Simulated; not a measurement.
# Rb4O: a closer look at a trial structure, part 2 of 3

This session takes a relaxed cell of Rb4O and sets out to compute bands, density of states and charges, tighten the relaxation, test it by its phonons and get its elastic tensor.

DFT PBE, scalar-relativistic, plane waves, PAW.

**4. A stricter relaxation, on the response runs' mesh and smearing**

Input file input.yaml:

```yaml
crystal:
  lattice:
    - [-4.4021877608, 4.4021877608, 4.4021877608]
    - [4.4021877608, -4.4021877608, 4.4021877608]
    - [4.4021877608, 4.4021877608, -4.4021877608]
  atoms:
    - { symbol: Rb, position: [0.0, 0.6649189432, 0.0] }
    - { symbol: Rb, position: [0.3350810568, 0.3350810568, 0.3350810568] }
    - { symbol: Rb, position: [0.0, 0.0, 0.6649189432] }
    - { symbol: Rb, position: [0.6649189432, 0.0, 0.0] }
    - { symbol: O, position: [0.0, 0.0, 0.0] }
basis:
  ecutwfc: 420
kpoints:
  mp_grid: { grid: [6, 6, 6] }
hamiltonian:
  xc: pbe
scf:
  occupations: { method: fermi_dirac, width: 0.15 }
output:
  forces: true
  stress: true
  eigenvalues: true
relax:
  adjacent_minimum: "off"
  f_tol: 0.001
  max_steps: 60
  cell: { stress_tol: 0.01 }
```

Started as:

```
$ dft run input.yaml --threads 1 --pin off --max-ram 2560MiB --backend cpu --events-out ev --progress --plain --runs-dir out
```

What it wrote:

```text
Warning: RAYON_NUM_THREADS=1 ignored (pool sized by the plan → 1); use --threads N
band count auto-derived: 27 (N_el = 42.0; filled up to band 21; 26 by the electrons, moments and atoms)
Engine: dft, aarch64-unknown-linux-gnu
Pseudopotentials: kind: paw
Pseudopotential: Rb, paw, valence charge 9, recommended cutoff 420 eV (normal), Rb.paw
Pseudopotential: O, paw, valence charge 6, recommended cutoff 420 eV (normal), O.paw
Functional definition: PBE
  parameter kappa = 0.804
  parameter beta = 0.06672455060314922
  exchange = pbe_x(kappa = kappa, mu = beta*pi^2/3)
  correlation = pbe_c(beta = beta)
Crystal: 5 atoms, lattice volume = 341.245 Å³
Basis set: ecut = 420 eV, 6699 PW (Γ), exchange–correlation on 108×108×108 points (8 copies of the dense FFT grid, shifted against one another)
Bands: 27, of which v1, the nominal top of the filled ones, is band 21 counted from 1 (20 counted from 0)
Symmetry: 24 space group operations
Space group: I-43m (ITA 217), of the structure as read, at distance tolerance 7.0e-5 Å
k-points: 16 of 216 (time reversal used)
Non-local potential: Rb, projectors of the file, l = 0: 3, l = 1: 2, l = 2: 2
Non-local potential: O, projectors of the file, l = 0: 2, l = 1: 2, l = 2: 1
PAW form: soft (Blöchl's): semilocal exchange-correlation on the pseudo side does not see the compensation charge
PAW one-centre angular grid: Rb, 110 points (default); XC on 64 Gauss nodes
PAW one-centre angular grid: O, 110 points (default); XC on 64 Gauss nodes
Initial density: superposition of atomic densities (neutral atoms: chi_scale 0, normalization atom), corrected by the library's trained network
Initial wavefunctions: pseudopotential atomic-orbital guess
Functional: x = pbe(κ = 0.804, μ = 0.2195149727645171), c = pbe(β = 0.06672455060314922)
SCF iter   1: F=—  HF=-13637.216917 eV  |F-HF|=—  |Δ(HF+E_count)|=         —  Δρ=4.92e-3  dr2=2.82e-1  ethr=1.77e-3  ⟨swp⟩=8.6  Hψ=2392  notcnv=0
preconditioner: auto → Kerker (q_TF=auto, 1.924 Å⁻¹)  [metal: Δε(μ)=0.064 eV  Ē_g=2.535 eV  σ=0.150 eV  W_gap=0.11  n_scr=42 (ndim 8)  ℏωp=5.7 eV  f_vac=0.003  D(μ)=2.76/eV (n_scr^D=12)]
SCF iter   2: F=—  HF=-13637.193993 eV  |F-HF|=—  |Δ(HF+E_count)|=   2.29e-2  Δρ=2.06e-3  dr2=9.84e-2  ethr=6.72e-4  ⟨swp⟩=1.0  Hψ=560  notcnv=0
SCF iter   3: F=—  HF=-13637.181611 eV  |F-HF|=—  |Δ(HF+E_count)|=   1.24e-2  Δρ=1.28e-3  dr2=2.93e-2  ethr=2.34e-4  ⟨swp⟩=1.0  Hψ=432  notcnv=0
SCF iter   4: F=—  HF=-13637.177928 eV  |F-HF|=—  |Δ(HF+E_count)|=   3.68e-3  Δρ=4.40e-4  dr2=2.55e-3  ethr=6.98e-5  ⟨swp⟩=2.0  Hψ=479  notcnv=0
SCF iter   5: F=—  HF=-13637.178016 eV  |F-HF|=—  |Δ(HF+E_count)|=   8.79e-5  Δρ=1.30e-4  dr2=1.91e-4  ethr=6.08e-6  ⟨swp⟩=2.2  Hψ=709  notcnv=0
SCF iter   6: F=—  HF=-13637.178055 eV  |F-HF|=—  |Δ(HF+E_count)|=   3.89e-5  Δρ=4.04e-5  dr2=1.14e-5  ethr=4.56e-7  ⟨swp⟩=3.0  Hψ=797  notcnv=0
SCF iter   7: F=—  HF=-13637.178009 eV  |F-HF|=—  |Δ(HF+E_count)|=   4.56e-5  Δρ=1.67e-5  dr2=1.95e-6  ethr=2.72e-8  ⟨swp⟩=2.0  Hψ=502  notcnv=0
SCF iter   8: F=—  HF=-13637.178010 eV  |F-HF|=—  |Δ(HF+E_count)|=   9.49e-7  Δρ=3.82e-6  dr2=1.26e-7  ethr=4.65e-9  ⟨swp⟩=2.0  Hψ=522  notcnv=0
SCF iter   9: F=-13637.178010 eV  HF=-13637.178010 eV  |F-HF|=4.91e-9  |Δ(HF+E_count)|=   1.29e-7  Δρ=1.69e-6  dr2=1.95e-8  ethr=2.38e-10  ⟨swp⟩=7.4  Hψ=2060  notcnv=0
SCF 1 converged in 9 iterations: F = -13637.178010 eV  dr2 = 1.95e-8
relax step   1: F+E_penalty+E_count = -13637.17801016 eV  Δ(F+E_penalty+E_count) = +0.000e0 eV  max|allowed force component| = 2.699e-3 eV/Å  Δτ_max = 0.0000 Å  P = +0.045 GPa  Ω = 341.245 Å³  (9 SCF iters, dr2 threshold 1.00e-7 eV, accepted)
Crystal: 5 atoms, lattice volume = 342.913 Å³
Initial density: handed on by an earlier stage of this run
Initial wavefunctions: those handed on with the density
iter 1 solved again at ethr=3.54e-7 eV; its pass at ethr=3.10e-3 eV (dr2=1.49e-4 eV) is discarded
SCF iter   1: F=—  HF=-13637.178106 eV  |F-HF|=—  |Δ(HF+E_count)|=         —  Δρ=2.09e-4  dr2=2.25e-4  ethr=3.54e-7  ⟨swp⟩=2.4  Hψ=2224  notcnv=0
preconditioner: auto → Kerker (q_TF=auto, 1.923 Å⁻¹)  [metal: Δε(μ)=0.080 eV  Ē_g=2.809 eV  σ=0.150 eV  W_gap=0.13  n_scr=42 (ndim 8)  ℏωp=5.7 eV  f_vac=0.000  D(μ)=2.62/eV (n_scr^D=12)]
SCF iter   2: F=—  HF=-13637.178073 eV  |F-HF|=—  |Δ(HF+E_count)|=   3.32e-5  Δρ=6.07e-5  dr2=2.12e-5  ethr=3.54e-7  ⟨swp⟩=2.0  Hψ=482  notcnv=0
SCF iter   3: F=—  HF=-13637.178078 eV  |F-HF|=—  |Δ(HF+E_count)|=   4.49e-6  Δρ=2.26e-5  dr2=3.65e-6  ethr=5.05e-8  ⟨swp⟩=2.0  Hψ=534  notcnv=0
SCF iter   4: F=—  HF=-13637.177986 eV  |F-HF|=—  |Δ(HF+E_count)|=   9.13e-5  Δρ=6.44e-6  dr2=2.56e-7  ethr=8.69e-9  ⟨swp⟩=3.0  Hψ=768  notcnv=0
SCF iter   5: F=—  HF=-13637.177986 eV  |F-HF|=—  |Δ(HF+E_count)|=   9.63e-8  Δρ=1.55e-6  dr2=1.63e-8  ethr=6.09e-10  ⟨swp⟩=3.0  Hψ=806  notcnv=0
SCF iter   6: F=-13637.177986 eV  HF=-13637.177986 eV  |F-HF|=1.84e-9  |Δ(HF+E_count)|=   1.61e-8  Δρ=5.37e-7  dr2=1.98e-9  ethr=1.21e-11  ⟨swp⟩=5.1  Hψ=1629  notcnv=0
SCF 2 converged in 6 iterations: F = -13637.177986 eV  dr2 = 1.98e-9
relax step   2: F+E_penalty+E_count = -13637.17798641 eV  Δ(F+E_penalty+E_count) = +2.375e-5 eV  max|allowed force component| = 1.415e-3 eV/Å  Δτ_max = 0.0022 Å  P = +0.024 GPa  Ω = 342.913 Å³  energy of the carried Pulay correction = -3.729e-4 eV  (6 SCF iters, dr2 threshold 5.09e-9 eV, accepted)
Crystal: 5 atoms, lattice volume = 347.272 Å³
Basis set: ecut = 420 eV, 6819 PW (Γ), exchange–correlation on 108×108×108 points (8 copies of the dense FFT grid, shifted against one another)
iter 1 solved again at ethr=6.12e-6 eV; its pass at ethr=3.10e-3 eV (dr2=2.57e-3 eV) is discarded
SCF iter   1: F=—  HF=-13637.177979 eV  |F-HF|=—  |Δ(HF+E_count)|=         —  Δρ=8.63e-4  dr2=3.60e-3  ethr=6.12e-6  ⟨swp⟩=2.0  Hψ=2200  notcnv=0
eigensolver tolerance schedule calibrated: the retry pair's looser diagonalisation under-reported the residual by θ = 0.29 (0.11/decade); ethr = c·dr2/N_el runs at the constant in force after the calibration composes with the one it found (an armed cap, an earlier calibration), c = 9.0e-2
preconditioner: auto → Kerker (q_TF=auto, 1.919 Å⁻¹)  [metal: Δε(μ)=0.079 eV  Ē_g=2.818 eV  σ=0.150 eV  W_gap=0.13  n_scr=42 (ndim 8)  ℏωp=5.6 eV  f_vac=0.000  D(μ)=2.63/eV (n_scr^D=12)]
SCF iter   2: F=—  HF=-13637.177523 eV  |F-HF|=—  |Δ(HF+E_count)|=   4.56e-4  Δρ=2.14e-4  dr2=2.45e-4  ethr=6.12e-6  ⟨swp⟩=2.0  Hψ=482  notcnv=0
SCF iter   3: F=—  HF=-13637.177492 eV  |F-HF|=—  |Δ(HF+E_count)|=   3.04e-5  Δρ=8.34e-5  dr2=4.22e-5  ethr=5.25e-7  ⟨swp⟩=2.0  Hψ=501  notcnv=0
SCF iter   4: F=—  HF=-13637.177495 eV  |F-HF|=—  |Δ(HF+E_count)|=   2.75e-6  Δρ=1.82e-5  dr2=2.05e-6  ethr=9.03e-8  ⟨swp⟩=2.7  Hψ=710  notcnv=0
SCF iter   5: F=—  HF=-13637.177412 eV  |F-HF|=—  |Δ(HF+E_count)|=   8.29e-5  Δρ=5.55e-6  dr2=2.15e-7  ethr=4.40e-9  ⟨swp⟩=2.0  Hψ=717  notcnv=0
SCF iter   6: F=—  HF=-13637.177412 eV  |F-HF|=—  |Δ(HF+E_count)|=   9.06e-8  Δρ=2.18e-6  dr2=2.70e-8  ethr=4.60e-10  ⟨swp⟩=2.7  Hψ=780  notcnv=0
SCF iter   7: F=—  HF=-13637.177412 eV  |F-HF|=—  |Δ(HF+E_count)|=   1.50e-8  Δρ=6.81e-7  dr2=5.18e-9  ethr=5.78e-11  ⟨swp⟩=2.0  Hψ=721  notcnv=0
SCF iter   8: F=-13637.177412 eV  HF=-13637.177412 eV  |F-HF|=9.09e-12  |Δ(HF+E_count)|=   2.48e-9  Δρ=2.50e-7  dr2=7.30e-10  ethr=3.04e-12  ⟨swp⟩=5.4  Hψ=1687  notcnv=0
SCF 3 converged in 8 iterations: F = -13637.177412 eV  dr2 = 7.30e-10
relax step   3: F+E_penalty+E_count = -13637.17741207 eV  Δ(F+E_penalty+E_count) = +5.743e-4 eV  max|allowed force component| = 6.721e-4 eV/Å  Δτ_max = 0.0106 Å  P = -0.001 GPa  Ω = 347.272 Å³  energy of the carried Pulay correction = -1.338e-3 eV  (8 SCF iters, dr2 threshold 1.42e-9 eV, accepted)
Initial wavefunctions: pseudopotential atomic-orbital guess (no wavefunctions were taken with the density)
iter 1 solved again at ethr=1.73e-7 eV; its pass at ethr=3.10e-3 eV (dr2=7.27e-5 eV) is discarded
SCF iter   1: F=—  HF=-13637.178806 eV  |F-HF|=—  |Δ(HF+E_count)|=         —  Δρ=4.87e-5  dr2=1.06e-6  ethr=1.73e-7  ⟨swp⟩=4.4  Hψ=3696  notcnv=0
preconditioner: auto → Kerker (q_TF=auto, 1.919 Å⁻¹)  [metal: Δε(μ)=0.077 eV  Ē_g=2.790 eV  σ=0.150 eV  W_gap=0.13  n_scr=42 (ndim 8)  ℏωp=5.6 eV  f_vac=0.000  D(μ)=2.64/eV (n_scr^D=12)]
SCF iter   2: F=—  HF=-13637.178849 eV  |F-HF|=—  |Δ(HF+E_count)|=   4.30e-5  Δρ=2.31e-5  dr2=1.66e-7  ethr=2.53e-9  ⟨swp⟩=2.1  Hψ=740  notcnv=0
SCF iter   3: F=—  HF=-13637.178888 eV  |F-HF|=—  |Δ(HF+E_count)|=   3.93e-5  Δρ=6.29e-6  dr2=1.27e-8  ethr=3.96e-10  ⟨swp⟩=2.0  Hψ=708  notcnv=0
SCF iter   4: F=—  HF=-13637.178891 eV  |F-HF|=—  |Δ(HF+E_count)|=   2.80e-6  Δρ=2.37e-7  dr2=4.23e-10  ethr=3.03e-11  ⟨swp⟩=2.0  Hψ=724  notcnv=0
SCF iter   5: F=—  HF=-13637.178891 eV  |F-HF|=—  |Δ(HF+E_count)|=  4.02e-10  Δρ=6.22e-8  dr2=7.01e-11  ethr=1.01e-12  ⟨swp⟩=2.0  Hψ=547  notcnv=0
SCF iter   6: F=—  HF=-13637.178891 eV  |F-HF|=—  |Δ(HF+E_count)|=  1.27e-11  Δρ=2.95e-8  dr2=1.27e-11  ethr=1.00e-12  ⟨swp⟩=1.0  Hψ=432  notcnv=0
SCF iter   7: F=-13637.178891 eV  HF=-13637.178891 eV  |F-HF|=7.28e-12  |Δ(HF+E_count)|=  7.28e-12  Δρ=1.17e-8  dr2=7.96e-13  ethr=1.00e-12  ⟨swp⟩=6.3  Hψ=2308  notcnv=0
SCF 4 converged in 7 iterations: F = -13637.178891 eV  dr2 = 7.96e-13
relax step   4: F+E_penalty+E_count = -13637.17889112 eV  Δ(F+E_penalty+E_count) = -1.479e-3 eV  max|allowed force component| = 6.397e-4 eV/Å  Δτ_max = 0.0000 Å  P = +0.007 GPa  Ω = 347.272 Å³  stress off target by 6.82e-3 GPa  SCF on the basis re-selected at this cell (its energy is not comparable with the rows above)  (7 SCF iters)
basis re-selected at this cell: Δ(F+E_penalty+E_count) = -1.479e-3 eV, ΔP = +0.007 GPa vs the last step (what re-selecting the basis moved, of the pressure what is left beyond the Pulay correction that the steps carried, after the strain that the cell walked since its last selection, with what the two solves' SCF thresholds leave and, on support functions, any second-order correction that the steps lacked; it is no measure of the basis error at this ecutwfc). This SCF's stress stands 6.82e-3 GPa from its target on what of the cell is left free (relax.cell.stress_tol is 1.00e-2 GPa) and its largest allowed force component is 6.40e-4 eV/Å (relax.f_tol is 1.00e-3 eV/Å): within both
SCF converged after 7 iterations
Free energy (F): -13637.178891 eV
Harris-Foulkes:  -13637.178891 eV  (|F-HF|=7.28e-12)
Internal energy: -13636.983919 eV  (E = F + TS)
E sigma→0 (E₀):  -13637.081405 eV
Entropy (-TS):   -0.194972 eV (-38.994 meV/atom)
Fermi energy:    2.049422 eV
--- Per-component energies (eV) ---
  E_band       = -472.909531
  E_kinetic    = 942.256058
  E_local      = -3862.154464  (includes V_loc(G=0)·N_el)
  E_nonlocal   = 741.024683
  E_hartree    = 1264.125422
  E_xc         = -594.733899
  E_vxc        = -639.940834  (∫ρ·V_xc dr)
  E_paw        = -10629.187788  (= ΣΔE_a)
  E_vpaw       = -182.348178  (= ΣTr[D̂ρ^β])
  E_aug_tail   = 0.002363  (compensation charges beyond the density's cutoff)
  E_ewald      = -1498.316294
  E_smearing   = -0.194972  (= −TS)
  E_closure    = 0.000000  (closes the sum)
  Σ components = -13637.178891   (vs F -13637.178891, Δ=0.00e0)
--- Forces (eV/Å), atoms counted from 1 ---
  atom   1  Rb     0.00063973    -0.00063973     0.00063973
  atom   2  Rb    -0.00063973    -0.00063973    -0.00063973
  atom   3  Rb     0.00063973     0.00063973    -0.00063973
  atom   4  Rb    -0.00063973     0.00063973     0.00063973
  atom   5  O      0.00000000    -0.00000000    -0.00000000
  max |Σ_I F_I| component: 2.31e-17 eV/Å
--- Stress (GPa, compression-positive) ---
        0.006818      -0.000000       0.000000
        0.000000       0.006818       0.000000
       -0.000000       0.000000       0.006818
  P = ⅓ Tr σ = 0.0068 GPa (0.068 kbar)
--- Band table (eV; the first three rows and the last of 16) ---
  k-point 0: bands = ["-26.0645", "-26.0385", "-26.0385", "-26.0385", "-13.9818", "-10.3075", "-10.3075", "-10.3075", "-10.2463", "-10.2463", "-10.2283", "-10.2283", "-10.2283", "-9.9901", "-9.9901", "-9.9901", "-9.5434", "0.6660", "0.6660", "0.6660", "0.6825", "3.6470", "3.6470", "4.1676", "4.1676", "4.1676", "4.2902"]
  k-point 1: bands = ["-26.0637", "-26.0390", "-26.0388", "-26.0385", "-13.9824", "-10.3105", "-10.3063", "-10.3013", "-10.2588", "-10.2558", "-10.2225", "-10.2207", "-10.2124", "-9.9952", "-9.9920", "-9.9903", "-9.5467", "0.5538", "0.6444", "0.6629", "0.9010", "3.2475", "3.4848", "3.8498", "4.0684", "4.2040", "4.3398"]
  k-point 2: bands = ["-26.0622", "-26.0401", "-26.0393", "-26.0385", "-13.9837", "-10.3143", "-10.3059", "-10.2898", "-10.2696", "-10.2666", "-10.2165", "-10.2074", "-10.1951", "-10.0036", "-9.9970", "-9.9909", "-9.5539", "0.4885", "0.5981", "0.6561", "1.2937", "2.5435", "3.2462", "3.6704", "4.0236", "4.1269", "4.5444"]
  k-point 15: bands = ["-26.0581", "-26.0407", "-26.0407", "-26.0407", "-13.9868", "-10.3123", "-10.3123", "-10.2853", "-10.2853", "-10.2853", "-10.1770", "-10.1770", "-10.1770", "-10.0056", "-10.0056", "-10.0056", "-9.5764", "0.4791", "0.4791", "0.4791", "2.5991", "2.5991", "2.8980", "2.8980", "2.8980", "3.4897", "5.0532"]
--- Relaxed structure (3 steps of the walk, 3 accepted, 1 SCFs on fresh bases) ---
  F+E_penalty+E_count = -13637.17889112 eV   max|allowed force component| = 6.397e-4 eV/Å   (the final SCF, on the basis selected at the relaxed cell)
  cell:  # Å, volume = 347.2716 Å³
    - [-4.427954094212002, 4.427954094212002, 4.427954094212002]
    - [4.427954094212002, -4.427954094212002, 4.427954094212002]
    - [4.427954094212002, 4.427954094212002, -4.427954094212002]
  atoms:
    - { symbol: Rb, position: [0.0, 0.666601667656238, 0.0] }
    - { symbol: Rb, position: [0.3333983323437622, 0.3333983323437622, 0.3333983323437622] }
    - { symbol: Rb, position: [0.0, 0.0, 0.666601667656238] }
    - { symbol: Rb, position: [0.666601667656238, 0.0, 0.0] }
    - { symbol: O, position: [-1.4284653318088255e-19, -9.85148504695739e-21, -6.403465280522316e-20] }
```

Run time: 1.7 min. Hardware: 1 thread of Arm Neoverse N1, shared host; peak memory 0.49 GiB.

Step by step:

```
step  energy from step 1 (eV/cell)  largest force component (eV/Å)  pressure (GPa)  volume (Å³)
   1                        0.0000                          0.0027            0.05       341.24
   2                        0.0000                          0.0014            0.02       342.91
   3                        0.0006                          0.0007            0.00       347.27
   4                       -0.0009                          0.0006            0.01       347.27
```

Step 1 is the start. Step 4 repeats the geometry before it on a plane-wave basis chosen anew for that cell, so its energy need not be comparable with the rows above.

Lengths and angles in the start's conventional setting:

|  | before | after | change |
| --- | --- | --- | --- |
| a (Å) | 8.804 | 8.856 | +0.6 % |
| b (Å) | 8.804 | 8.856 | +0.6 % |
| c (Å) | 8.804 | 8.856 | +0.6 % |
| volume (Å³/atom) | 68.25 | 69.45 | +1.8 % |
| shortest distance (Å) | 2.555 | 2.557 | +0.1 % |
| space group (0.01 Å) | I-43m | I-43m | same |

Forces and stress were held to the start's 24 operations: a distortion of lower symmetry was not tested.

**5. Variant: ecutrho_ratio 4, mp_grid.shift [0.5, 0.5, 0.5], xc r2scan**

input.yaml: that of step 4 with these lines changed.

```diff
@@ -13,6 +13,7 @@
   ecutwfc: 420
+  ecutrho_ratio: 4
 kpoints:
-  mp_grid: { grid: [6, 6, 6] }
+  mp_grid: { grid: [6, 6, 6], shift: [0.5, 0.5, 0.5] }
 hamiltonian:
-  xc: pbe
+  xc: r2scan
 scf:
@@ -21,4 +22,4 @@
   forces: true
+  eigenvalues: true
   stress: true
-  eigenvalues: true
 relax:
```

Started as:

```
$ dft run input.yaml --threads 1 --pin off --max-ram 2560MiB --backend cpu --events-out ev --progress --plain --runs-dir out
```

What it wrote, shortened:

```text
Warning: basis.ecutwfc = 420 eV is below the records' recommended 500 eV, and the density's cutoff is lower with it unless basis.ecutrho_ratio is high enough to keep the records' density cutoff: compare with a run at a higher cutoff
Warning: basis.ecutrho_ratio = 4 (ecutrho = 1680 eV) is below the records' recommended 2000 eV
Warning: RAYON_NUM_THREADS=1 ignored (pool sized by the plan → 1); use --threads N
band count auto-derived: 27 (N_el = 42.0; filled up to band 21; 26 by the electrons, moments and atoms)
[...]
[... 1 set-up line as earlier in the session ...]
[...]
  cell:  # Å, volume = 342.5667 Å³
    - [-4.407865906693895, 4.407865906693895, 4.407865906693895]
    - [4.407865906693895, -4.407865906693895, 4.407865906693895]
    - [4.407865906693895, 4.407865906693895, -4.407865906693895]
  atoms:
    - { symbol: Rb, position: [0.0, 0.6667742330161011, 0.0] }
    - { symbol: Rb, position: [0.3332257669838987, 0.3332257669838987, 0.3332257669838987] }
    - { symbol: Rb, position: [0.0, 0.0, 0.6667742330161011] }
    - { symbol: Rb, position: [0.6667742330161011, 0.0, 0.0] }
    - { symbol: O, position: [-4.925742523478701e-20, 1.391522262882737e-19, 5.0488860865656947e-20] }
```

It took 5.1 min on 1 thread of Arm Neoverse N1, shared host; peak memory 1.1 GiB.

| run | ending | energy change | pressure (GPa) | gap (eV) | force (eV/Å) | cycles | time |
| --- | --- | --- | --- | --- | --- | --- | --- |
| step 4 | converged | - | 0.0 | 0.00 | 0.00 | 30 | 1.7 min |
| variant | converged | not comparable | 0.0 | 0.00 | 0.00 | 50 | 5.1 min |

After a change of functional the difference of the totals has no physical meaning; the final volume goes from 347.27 to 342.57 Å³. The numerical grids and k-point mesh changed too. The cutoff is under what these potentials recommend, as the log warns, so basis error is mixed in. Cost: 50 SCF cycles against 30, 5.1 min against 1.7 min.

(Part 2 of 3 ends here.)
